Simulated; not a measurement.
**GePt: a two-dimensional strain map**

Aim: for GePt, map the energy over biaxial and axial strain.

Method: DFT PBE, scalar-relativistic, plane waves, PAW.

1 further run of the same task is left out (set aside as unsound or not needed). Runs told in other sessions of the task aren't counted.

## Step 1: Starting point

Symmetry: Pnma, No. 62, orthorhombic system. The conventional cell has a = 5.827 Å, b = 3.745 Å, c = 6.191 Å, α = 90.00°, β = 90.00°, γ = 90.00°. Around Ge (site symmetry m) lie 6 Pt at 2.51 to 2.70 Å. Pt (site symmetry m) has 6 Ge at 2.51 to 2.70 Å in its first shell of neighbours.

Coordinates:

```
Ge Pt
1.0
     5.82714    0.00000    0.00000
     0.00000    3.74452    0.00000
     0.00000    0.00000    6.19055
Ge Pt
4 4
Direct
  0.81323 0.75000 0.58749
  0.18677 0.25000 0.41251
  0.68677 0.25000 0.08749
  0.31323 0.75000 0.91251
  0.00178 0.75000 0.19301
  0.99822 0.25000 0.80699
  0.49822 0.25000 0.69301
  0.50178 0.75000 0.30699
```

It is the result of an earlier relaxation at this level (volume 16.88 Å³/atom; gap on the mesh: none (metal)).

## Step 2: Zero of energy

The reference gives a free energy of -67275.7381 eV, pressure -0.02 GPa, largest force 0.009 eV/Å and gap on the mesh none (metal). It was computed beforehand with the settings of the runs below.

## Step 3: The scan: a two-dimensional strain map

The cell is strained by p along both x and y and by q along z, with fractional coordinates fixed.

## Step 4: p = -0.080, q = -0.080

File input.yaml:

```yaml
crystal:
  lattice:
    - [5.3609643637, 0.0, 0.0]
    - [0.0, 3.4449572416, 0.0]
    - [0.0, 0.0, 5.6953014721]
  atoms:
    - { symbol: Ge, position: [0.8132301603, 0.75, 0.587491288] }
    - { symbol: Ge, position: [0.1867698397, 0.25, 0.412508712] }
    - { symbol: Ge, position: [0.6867698397, 0.25, 0.087491288] }
    - { symbol: Ge, position: [0.3132301603, 0.75, 0.912508712] }
    - { symbol: Pt, position: [0.001784021, 0.75, 0.1930138331] }
    - { symbol: Pt, position: [0.998215979, 0.25, 0.8069861669] }
    - { symbol: Pt, position: [0.498215979, 0.25, 0.6930138331] }
    - { symbol: Pt, position: [0.501784021, 0.75, 0.3069861669] }
basis:
  ecutwfc: 420
kpoints:
  mp_grid: { grid: [8, 10, 6] }
hamiltonian:
  xc: pbe
scf:
  occupations: { method: gaussian, width: 0.15 }
output:
  forces: true
  stress: true
  eigenvalues: true
```

Started as:

```
dft run input.yaml --threads 2 --pin off --max-ram 5120MiB --backend cpu --events-out ev --progress --plain --runs-dir out
```

The program printed (excerpt; [...] marks lines left out):

```text
Warning: RAYON_NUM_THREADS=2 ignored (pool sized by the plan → 2); use --threads N
[...]
Pseudopotentials: kind: paw
Pseudopotential: Ge, paw, valence charge 14, recommended cutoff 420 eV (normal), Ge.paw
Pseudopotential: Pt, paw, valence charge 18, recommended cutoff 420 eV (normal), Pt.paw
Functional definition: PBE
[...]
Crystal: 8 atoms, lattice volume = 105.182 Å³
Basis set: ecut = 420 eV, 2057 PW (Γ), exchange–correlation on 72×48×80 points (8 copies of the dense FFT grid, shifted against one another)
Bands: 77, of which v1, the nominal top of the filled ones, is band 64 counted from 1 (63 counted from 0)
Symmetry: 8 space group operations
Space group: Pnma (ITA 62), of the structure as read, at distance tolerance 4.7e-5 Å
k-points: 120 of 480
[...]
SCF iter   1: F=—  HF=-67270.321443 eV  |F-HF|=—  |Δ(HF+E_count)|=         —  Δρ=5.77e-3  dr2=2.55e-2  ethr=1.77e-3  ⟨swp⟩=5.0  Hψ=31440  notcnv=0  defer=17
[...]
SCF iter   7: F=-67270.314943 eV  HF=-67270.314943 eV  |F-HF|=7.96e-9  |Δ(HF+E_count)|=   1.50e-8  Δρ=4.53e-6  dr2=2.50e-8  ethr=7.81e-11  ⟨swp⟩=8.6  Hψ=36722  notcnv=0
[...]
SCF converged after 7 iterations
Free energy (F): -67270.314943 eV
[...]
E sigma→0 (E₀):  -67270.305733 eV
Entropy (-TS):   -0.018420 eV (-2.303 meV/atom)
Fermi energy:    23.614154 eV
[...]
--- Forces (eV/Å), atoms counted from 1 ---
  atom   1  Ge     0.81960222    -0.00000000     0.10835003
  atom   2  Ge    -0.81960222    -0.00000000    -0.10835003
  atom   3  Ge    -0.81960222    -0.00000000     0.10835003
  atom   4  Ge     0.81960222    -0.00000000    -0.10835003
  atom   5  Pt    -1.08822576     0.00000000    -0.67694649
  atom   6  Pt     1.08822576     0.00000000     0.67694649
  atom   7  Pt     1.08822576     0.00000000    -0.67694649
  atom   8  Pt    -1.08822576     0.00000000     0.67694649
[...]
--- Stress (GPa, compression-positive) ---
       77.124773       0.000000      -0.000000
        0.000000      72.781768       0.000000
       -0.000000       0.000000      74.822156
  P = ⅓ Tr σ = 74.9096 GPa (749.096 kbar)
--- Band table (eV; the first three rows and the last of 120) ---
[...]
```

Wall time 22 s (2 threads of Arm Neoverse V2, shared host); peak memory 0.88 GiB.

## Step 5: p = -0.080, q = 0.000

input.yaml, as its differences from that of step 4:

```diff
@@ -4,3 +4,3 @@
     - [0.0, 3.4449572416, 0.0]
-    - [0.0, 0.0, 5.6953014721]
+    - [0.0, 0.0, 6.1905450784]
   atoms:
```

Started as:

```
dft run input.yaml --threads 2 --pin off --max-ram 5120MiB --backend cpu --events-out ev --progress --plain --runs-dir out
```

The program printed (excerpt; [...] marks lines left out):

```text
[...]
SCF converged after 7 iterations
Free energy (F): -67273.216726 eV
[...]
E sigma→0 (E₀):  -67273.204496 eV
Entropy (-TS):   -0.024461 eV (-3.058 meV/atom)
Fermi energy:    21.258381 eV
[...]
--- Forces (eV/Å), atoms counted from 1 ---
  atom   1  Ge     0.44600102    -0.00000000    -0.73758983
  atom   2  Ge    -0.44600102     0.00000000     0.73758983
  atom   3  Ge    -0.44600102     0.00000000    -0.73758983
  atom   4  Ge     0.44600102    -0.00000000     0.73758983
  atom   5  Pt    -0.28600993     0.00000000    -0.54874081
  atom   6  Pt     0.28600993     0.00000000     0.54874081
  atom   7  Pt     0.28600993     0.00000000    -0.54874081
  atom   8  Pt    -0.28600993     0.00000000     0.54874081
[...]
--- Stress (GPa, compression-positive) ---
       47.065860       0.000000      -0.000000
        0.000000      45.850778       0.000000
       -0.000000       0.000000      30.970791
  P = ⅓ Tr σ = 41.2958 GPa (412.958 kbar)
--- Band table (eV; the first three rows and the last of 120) ---
[...]
```

It took 24 s on 2 threads of Arm Neoverse V2, shared host; peak memory 0.93 GiB.

## Step 6: Point p = -0.080, q = 0.080

input.yaml, as its differences from that of step 5:

```diff
@@ -4,3 +4,3 @@
     - [0.0, 3.4449572416, 0.0]
-    - [0.0, 0.0, 6.1905450784]
+    - [0.0, 0.0, 6.6857886847]
   atoms:
@@ -26 +26,5 @@
   eigenvalues: true
+  write_density: true
+  write_potential: true
+  elf: true
+  volumetric_format: npy
```

Started as:

```
dft run input.yaml --threads 2 --pin off --max-ram 5120MiB --backend cpu --events-out ev --progress --plain --runs-dir out
```

The program printed:

```text
[... 32 lines left out ...]
SCF 1 converged in 7 iterations: F = -67274.243665 eV  dr2 = 6.22e-8
SCF converged after 7 iterations
Free energy (F): -67274.243665 eV
Harris-Foulkes:  -67274.243665 eV  (|F-HF|=1.03e-8)
Internal energy: -67274.205660 eV  (E = F + TS)
E sigma→0 (E₀):  -67274.224662 eV
Entropy (-TS):   -0.038004 eV (-4.751 meV/atom)
Fermi energy:    19.130043 eV
--- Per-component energies (eV) ---
  E_band       = -942.671790
  E_kinetic    = 3021.490209
  E_local      = -14697.360579  (includes V_loc(G=0)·N_el)
  E_nonlocal   = 2475.940246
  E_hartree    = 6076.741751
  E_xc         = -1360.237276
  E_vxc        = -1484.654038  (∫ρ·V_xc dr)
  E_paw        = -45899.630395  (= ΣΔE_a)
  E_vpaw       = -2411.568333  (= ΣTr[D̂ρ^β])
  E_aug_tail   = 0.002030  (compensation charges beyond the density's cutoff)
  E_ewald      = -16891.151646
  E_smearing   = -0.038004  (= −TS)
  E_closure    = -0.000000  (closes the sum)
  Σ components = -67274.243665   (vs F -67274.243665, Δ=0.00e0)
--- Forces (eV/Å), atoms counted from 1 ---
  atom   1  Ge     0.07230637     0.00000000    -0.92960219
  atom   2  Ge    -0.07230637    -0.00000000     0.92960219
  atom   3  Ge    -0.07230637    -0.00000000    -0.92960219
  atom   4  Ge     0.07230637     0.00000000     0.92960219
  atom   5  Pt     0.21905305    -0.00000000    -0.41278891
  atom   6  Pt    -0.21905305     0.00000000     0.41278891
  atom   7  Pt    -0.21905305    -0.00000000    -0.41278891
  atom   8  Pt     0.21905305     0.00000000     0.41278891
  max |Σ_I F_I| component: 1.67e-16 eV/Å
--- Stress (GPa, compression-positive) ---
       26.538706      -0.000000      -0.000000
       -0.000000      27.459594       0.000000
       -0.000000       0.000000       7.372681
  P = ⅓ Tr σ = 20.4570 GPa (204.570 kbar)
--- Band table (eV; the first three rows and the last of 120) ---
  k-point 0: bands = ["-80.1962", "-80.1942", "-80.1855", "-80.1835", "-34.6113", "-34.6091", "-34.5225", "-34.5082", "-34.4782", "-34.4643", "-34.4496", "-34.4318", "-34.4261", "-34.4082", "-34.3680", "-34.3646", "-6.2578", "-6.2488", "-6.2345", "-6.2338", "-6.2214", "-6.2002", "-6.1899", "-6.1885", "-6.1870", "-6.1865", "-6.1818", "-6.1742", "-6.1670", "-6.1641", "-6.1614", "-6.1596", "-6.1539", "-6.1526", "-6.1505", "-6.1490", "5.3943", "8.1716", "8.2003", "10.3058", "11.2703", "11.4163", "12.8404", "13.0332", "13.0851", "13.1112", "13.1722", "13.3186", "14.2108", "14.5193", "14.5548", "14.5746", "14.6024", "15.1259", "15.2331", "15.5069", "15.6826", "15.7307", "15.8037", "15.9700", "16.3431", "17.3974", "18.3923", "18.4017", "19.9720", "20.1513", "22.4478", "22.4916", "22.5004", "23.0173", "23.4879", "23.5992", "25.6152", "25.7567", "26.4283", "26.4841", "26.7953"]
  k-point 1: bands = ["-80.1961", "-80.1943", "-80.1854", "-80.1836", "-34.6111", "-34.6092", "-34.5217", "-34.5094", "-34.4770", "-34.4651", "-34.4489", "-34.4349", "-34.4229", "-34.4089", "-34.3678", "-34.3648", "-6.2572", "-6.2494", "-6.2345", "-6.2339", "-6.2200", "-6.2018", "-6.1914", "-6.1868", "-6.1863", "-6.1854", "-6.1830", "-6.1744", "-6.1676", "-6.1642", "-6.1632", "-6.1571", "-6.1535", "-6.1535", "-6.1504", "-6.1490", "5.4938", "7.5352", "8.7336", "10.1962", "11.1287", "11.8753", "12.7169", "13.0677", "13.0987", "13.1163", "13.1854", "13.3323", "14.1557", "14.1875", "14.5360", "14.5506", "14.7848", "15.0333", "15.0491", "15.6215", "15.6273", "15.6775", "15.9990", "16.3264", "16.3440", "17.1413", "18.4112", "18.7225", "20.0524", "20.3698", "21.0649", "22.1075", "22.8375", "23.0331", "23.8193", "24.3162", "25.7778", "25.9407", "26.3062", "26.8093", "26.8404"]
  k-point 2: bands = ["-80.1958", "-80.1948", "-80.1850", "-80.1840", "-34.6107", "-34.6096", "-34.5195", "-34.5126", "-34.4740", "-34.4672", "-34.4468", "-34.4395", "-34.4183", "-34.4109", "-34.3672", "-34.3654", "-6.2554", "-6.2509", "-6.2344", "-6.2340", "-6.2163", "-6.2060", "-6.1912", "-6.1862", "-6.1860", "-6.1858", "-6.1813", "-6.1755", "-6.1686", "-6.1671", "-6.1610", "-6.1556", "-6.1546", "-6.1531", "-6.1502", "-6.1492", "5.7866", "6.8593", "9.1809", "9.9227", "11.2671", "12.2645", "12.5342", "13.1144", "13.1262", "13.1461", "13.2100", "13.2658", "14.0609", "14.1270", "14.5197", "14.5279", "14.6006", "14.8680", "15.3513", "15.3931", "15.4609", "16.0813", "16.1074", "16.2708", "16.5661", "16.8725", "18.5158", "19.4746", "19.4933", "20.8216", "20.8515", "21.3195", "22.3339", "22.8050", "24.4482", "25.0283", "25.8244", "25.9816", "26.4961", "26.8230", "27.1142"]
  k-point 119: bands = ["-80.1895", "-80.1895", "-80.1895", "-80.1895", "-34.5391", "-34.5391", "-34.5391", "-34.5391", "-34.4571", "-34.4571", "-34.4571", "-34.4571", "-34.4320", "-34.4320", "-34.4320", "-34.4320", "-6.2417", "-6.2417", "-6.2417", "-6.2417", "-6.1989", "-6.1989", "-6.1989", "-6.1989", "-6.1721", "-6.1721", "-6.1721", "-6.1721", "-6.1659", "-6.1659", "-6.1659", "-6.1659", "-6.1420", "-6.1420", "-6.1420", "-6.1420", "8.8776", "8.8776", "8.8776", "8.8776", "11.7625", "11.7625", "11.7625", "11.7625", "13.2591", "13.2591", "13.2591", "13.2591", "14.2087", "14.2087", "14.2087", "14.2087", "15.4345", "15.4345", "15.4345", "15.4345", "16.2460", "16.2460", "16.2460", "16.2460", "16.6113", "16.6113", "16.6113", "16.6113", "20.9864", "20.9864", "20.9864", "20.9864", "21.5029", "21.5029", "21.5029", "21.5029", "25.1082", "25.1082", "25.1082", "25.1082", "27.1263"]
```

It took 37 s on 2 threads of Arm Neoverse V2, shared host; peak memory 0.95 GiB.

Density in a lattice plane of the grid's cell (edges 5.36 and 6.69 Å, at 0.250 of the third edge), which holds Ge and Pt.

Ten even steps from ' ' (0.04 e/Å³) to '@' (39.26 e/Å³):
```
                                        
..                                      
::::..                              ..::
::::..                              ..::
::..            ....::..            ....
                ..::::::..              
                ..::::::..              
                    ..                  
                                        
                                        
    ..==++::                            
    ..**@@--                            
      ....                              
                                        
                                        
                                        
                          ....          
                        ..##@@--        
                        ..==**::        
                                        
```
Columns run along the first of these edges and rows up along the second, over one cell in 20 and 20 even steps from the bottom left corner. Atoms in the plane (fractional): Ge at (0.19, 0.41), Ge at (0.69, 0.09), Pt at (1.00, 0.81), Pt at (0.50, 0.69).

ELF in the same plane.

Ten even steps from '0' (0.01) to '9' (0.68):
```
55443222235555556544
88644333344555665467
99864333344434444689
99963334577653334699
99853335899985333589
76533346999996333457
44334446899986333334
45556655678865433334
55555665445544322223
55432456533333211113
54200135543221100014
54100034532111000014
55310244432111100024
55544444322233221123
34544332223454433222
22332211235554444432
21111000245531024443
21110000145410003453
22211000145420013554
33332111135543245653
```
Columns run along the first of these edges and rows up along the second, over one cell in 20 and 20 even steps from the bottom left corner. Atoms in the plane (fractional): Ge at (0.19, 0.41), Ge at (0.69, 0.09), Pt at (1.00, 0.81), Pt at (0.50, 0.69).

Both are smooth fields of the valence electrons: close to the nuclei they are not physical.

Maxima of ELF outside the ion cores: 0.47 beside Ge, off the lines to its neighbours, 1.1 Å from Ge; 0.47 on the Ge–Pt line, 1.2 Å from Ge.

## Step 7: Point p = 0.000, q = -0.080

input.yaml, as its differences from that of step 6:

```diff
@@ -2,5 +2,5 @@
   lattice:
-    - [5.3609643637, 0.0, 0.0]
-    - [0.0, 3.4449572416, 0.0]
-    - [0.0, 0.0, 6.6857886847]
+    - [5.8271351779, 0.0, 0.0]
+    - [0.0, 3.7445187409, 0.0]
+    - [0.0, 0.0, 5.6953014721]
   atoms:
@@ -26,5 +26 @@
   eigenvalues: true
-  write_density: true
-  write_potential: true
-  elf: true
-  volumetric_format: npy
```

Started as:

```
dft run input.yaml --threads 2 --pin off --max-ram 5120MiB --backend cpu --events-out ev --progress --plain --runs-dir out
```

The program printed (excerpt; [...] marks lines left out):

```text
[...]
SCF converged after 7 iterations
Free energy (F): -67274.971842 eV
[...]
E sigma→0 (E₀):  -67274.958370 eV
Entropy (-TS):   -0.026944 eV (-3.368 meV/atom)
Fermi energy:    18.846677 eV
[...]
--- Forces (eV/Å), atoms counted from 1 ---
  atom   1  Ge     0.28067220    -0.00000000     0.66280191
  atom   2  Ge    -0.28067220    -0.00000000    -0.66280191
  atom   3  Ge    -0.28067220     0.00000000     0.66280191
  atom   4  Ge     0.28067220    -0.00000000    -0.66280191
  atom   5  Pt    -0.33766653     0.00000000    -0.18918306
  atom   6  Pt     0.33766653     0.00000000     0.18918306
  atom   7  Pt     0.33766653    -0.00000000    -0.18918306
  atom   8  Pt    -0.33766653     0.00000000     0.18918306
[...]
--- Stress (GPa, compression-positive) ---
       14.470212       0.000000       0.000000
        0.000000      11.500911       0.000000
        0.000000       0.000000      25.260185
  P = ⅓ Tr σ = 17.0771 GPa (170.771 kbar)
--- Band table (eV; the first three rows and the last of 120) ---
[...]
```

Wall time 27 s (2 threads of Arm Neoverse V2, shared host); peak memory 0.97 GiB.

## Step 8: Point p = 0.000, q = 0.080

input.yaml, as its differences from that of step 7:

```diff
@@ -4,3 +4,3 @@
     - [0.0, 3.7445187409, 0.0]
-    - [0.0, 0.0, 5.6953014721]
+    - [0.0, 0.0, 6.6857886847]
   atoms:
```

Started as:

```
dft run input.yaml --threads 2 --pin off --max-ram 5120MiB --backend cpu --events-out ev --progress --plain --runs-dir out
```

The program printed (excerpt; [...] marks lines left out):

```text
[...]
SCF converged after 7 iterations
Free energy (F): -67275.222244 eV
[...]
E sigma→0 (E₀):  -67275.205878 eV
Entropy (-TS):   -0.032732 eV (-4.092 meV/atom)
Fermi energy:    15.179887 eV
[...]
--- Forces (eV/Å), atoms counted from 1 ---
  atom   1  Ge    -0.30451458     0.00000000    -0.14399824
  atom   2  Ge     0.30451458     0.00000000     0.14399824
  atom   3  Ge     0.30451458     0.00000000    -0.14399824
  atom   4  Ge    -0.30451458     0.00000000     0.14399824
  atom   5  Pt     0.22351328     0.00000000     0.04085691
  atom   6  Pt    -0.22351328     0.00000000    -0.04085691
  atom   7  Pt    -0.22351328     0.00000000     0.04085691
  atom   8  Pt     0.22351328     0.00000000    -0.04085691
[...]
--- Stress (GPa, compression-positive) ---
       -8.116926       0.000000       0.000000
        0.000000      -6.491769       0.000000
        0.000000       0.000000     -13.609469
  P = ⅓ Tr σ = -9.4061 GPa (-94.061 kbar)
--- Band table (eV; the first three rows and the last of 120) ---
[...]
```

It took 31 s on 2 threads of Arm Neoverse V2, shared host; peak memory 1.1 GiB.

## Step 9: Point p = 0.080, q = -0.080

input.yaml, as its differences from that of step 8:

```diff
@@ -2,5 +2,5 @@
   lattice:
-    - [5.8271351779, 0.0, 0.0]
-    - [0.0, 3.7445187409, 0.0]
-    - [0.0, 0.0, 6.6857886847]
+    - [6.2933059921, 0.0, 0.0]
+    - [0.0, 4.0440802402, 0.0]
+    - [0.0, 0.0, 5.6953014721]
   atoms:
```

Started as:

```
dft run input.yaml --threads 2 --pin off --max-ram 5120MiB --backend cpu --events-out ev --progress --plain --runs-dir out
```

The program printed (excerpt; [...] marks lines left out):

```text
Warning: RAYON_NUM_THREADS=2 ignored (pool sized by the plan → 2); use --threads N
[...]
[... 4 set-up lines as earlier in the session ...]
[...]
Crystal: 8 atoms, lattice volume = 144.949 Å³
Basis set: ecut = 420 eV, 2851 PW (Γ), exchange–correlation on 90×60×80 points (8 copies of the dense FFT grid, shifted against one another)
Bands: 77, of which v1, the nominal top of the filled ones, is band 64 counted from 1 (63 counted from 0)
[... 1 set-up line as earlier in the session ...]
Space group: Pnma (ITA 62), of the structure as read, at distance tolerance 5.3e-5 Å
k-points: 120 of 480
[...]
SCF iter   1: F=—  HF=-67274.798031 eV  |F-HF|=—  |Δ(HF+E_count)|=         —  Δρ=3.63e-3  dr2=9.32e-3  ethr=1.77e-3  ⟨swp⟩=5.1  Hψ=29751  notcnv=0  defer=60
[...]
SCF converged after 7 iterations
Free energy (F): -67274.802900 eV
[...]
E sigma→0 (E₀):  -67274.786136 eV
Entropy (-TS):   -0.033528 eV (-4.191 meV/atom)
Fermi energy:    15.152678 eV
[...]
--- Forces (eV/Å), atoms counted from 1 ---
  atom   1  Ge     0.16216270    -0.00000000     0.51510605
  atom   2  Ge    -0.16216270     0.00000000    -0.51510605
  atom   3  Ge    -0.16216270    -0.00000000     0.51510605
  atom   4  Ge     0.16216270     0.00000000    -0.51510605
  atom   5  Pt     0.24213970     0.00000000    -0.04187894
  atom   6  Pt    -0.24213970     0.00000000     0.04187894
  atom   7  Pt    -0.24213970     0.00000000    -0.04187894
  atom   8  Pt     0.24213970     0.00000000     0.04187894
[...]
--- Stress (GPa, compression-positive) ---
       -9.712320      -0.000000      -0.000000
       -0.000000     -12.591577       0.000000
       -0.000000       0.000000       1.335424
  P = ⅓ Tr σ = -6.9895 GPa (-69.895 kbar)
--- Band table (eV; the first three rows and the last of 120) ---
[...]
```

Wall time 31 s (2 threads of Arm Neoverse V2, shared host); peak memory 1.1 GiB.

## Step 10: Point p = 0.080, q = 0.000

input.yaml, as its differences from that of step 9:

```diff
@@ -4,3 +4,3 @@
     - [0.0, 4.0440802402, 0.0]
-    - [0.0, 0.0, 5.6953014721]
+    - [0.0, 0.0, 6.1905450784]
   atoms:
```

Started as:

```
dft run input.yaml --threads 2 --pin off --max-ram 5120MiB --backend cpu --events-out ev --progress --plain --runs-dir out
```

The program printed (excerpt; [...] marks lines left out):

```text
Warning: RAYON_NUM_THREADS=2 ignored (pool sized by the plan → 2); use --threads N
[...]
[... 4 set-up lines as earlier in the session ...]
[...]
Crystal: 8 atoms, lattice volume = 157.553 Å³
Basis set: ecut = 420 eV, 3069 PW (Γ), exchange–correlation on 90×60×90 points (8 copies of the dense FFT grid, shifted against one another)
Bands: 77, of which v1, the nominal top of the filled ones, is band 64 counted from 1 (63 counted from 0)
[... 1 set-up line as earlier in the session ...]
Space group: Pnma (ITA 62), of the structure as read, at distance tolerance 5.4e-5 Å
k-points: 120 of 480
[...]
SCF iter   1: F=—  HF=-67274.306178 eV  |F-HF|=—  |Δ(HF+E_count)|=         —  Δρ=2.83e-3  dr2=6.08e-3  ethr=1.77e-3  ⟨swp⟩=5.4  Hψ=29737  notcnv=0  defer=31
[...]
SCF converged after 7 iterations
Free energy (F): -67274.311109 eV
[...]
E sigma→0 (E₀):  -67274.295241 eV
Entropy (-TS):   -0.031735 eV (-3.967 meV/atom)
Fermi energy:    13.488915 eV
[...]
--- Forces (eV/Å), atoms counted from 1 ---
  atom   1  Ge    -0.04960702     0.00000000     0.03530398
  atom   2  Ge     0.04960702    -0.00000000    -0.03530398
  atom   3  Ge     0.04960702     0.00000000     0.03530398
  atom   4  Ge    -0.04960702    -0.00000000    -0.03530398
  atom   5  Pt     0.32932644     0.00000000     0.20388086
  atom   6  Pt    -0.32932644     0.00000000    -0.20388086
  atom   7  Pt    -0.32932644     0.00000000     0.20388086
  atom   8  Pt     0.32932644     0.00000000    -0.20388086
[...]
--- Stress (GPa, compression-positive) ---
      -16.825013      -0.000000      -0.000000
       -0.000000     -17.025581       0.000000
       -0.000000       0.000000     -12.470355
  P = ⅓ Tr σ = -15.4403 GPa (-154.403 kbar)
--- Band table (eV; the first three rows and the last of 120) ---
[...]
```

Wall time 35 s (2 threads of Arm Neoverse V2, shared host); peak memory 1.1 GiB.

(Part 1 of 2 ends here.)
